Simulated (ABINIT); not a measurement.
Here is an ABINIT 10.8.3 (patched build) calculation.

run.abi

```
# Pseudopotentials
pp_dirpath "./"
pseudos "Sr.GGA_PBE-dft.xml, Ge.GGA_PBE-dft.xml, Si.GGA_PBE-dft.xml"

# Structure
acell 4.3342355826 4.3342355826 4.531548 Angstrom
rprim
     1.0000000000     0.0000000000     0.0000000000
    -0.5000000000     0.8660254038     0.0000000000
     0.0000000000     0.0000000000     1.0000000000
ntypat 3
znucl 38 32 14
natom 3
typat 1 2 3
xred
     0.6618380000     0.3329270000     0.0034050000
     0.0073540000    -0.0033890000     0.4947570000
     0.3375140000     0.6707880000     0.4952980000
chkprim 0
chksymtnons 0
tolsym 1.0e-6

# Plane-wave basis
ecut 14.0
pawecutdg 28.0
pawovlp 30

# k points
kptopt 1
ngkpt 5 5 4
nshiftk 1
shiftk 0.0 0.0 0.0

# Exchange and correlation
ixc -116133

# Bands and occupations
nband 18
occopt 3
tsmear 0.05 eV

# SCF cycle
nstep 100
tolvrs 1.0e-9

# Output
iomode 3
prtwf 0
prtden 0
prteig 0
prtebands 0
enunit 2
```

Potentials or basis: unnamed-code PAW PBE default generated set, frozen core.

Launch:

```sh
$ abinit run.abi > log 2>&1
```

Problem. Estimate the largest force.

Solution. 0.283 eV/Å.

Problem. Predict the band gap on the k mesh.

Solution. None (metal or under the smearing width).

Problem. What does it give for the pressure?

Solution. -1.7 GPa.

Stress tensor (GPa, compression positive):
```
-1.81 -0.26 -0.04
-0.26 -2.21  0.00
-0.04  0.00 -1.06
```

Caveat: the PAW data sets were made with another functional, which shifts forces and pressure a little; the atomic spheres overlap.

Cost: the PBEsol single point behind this (3 atoms in its input) took 2.1 min on one thread of Intel Xeon at 2.7 GHz. The host was shared with other jobs, which can slow a run.
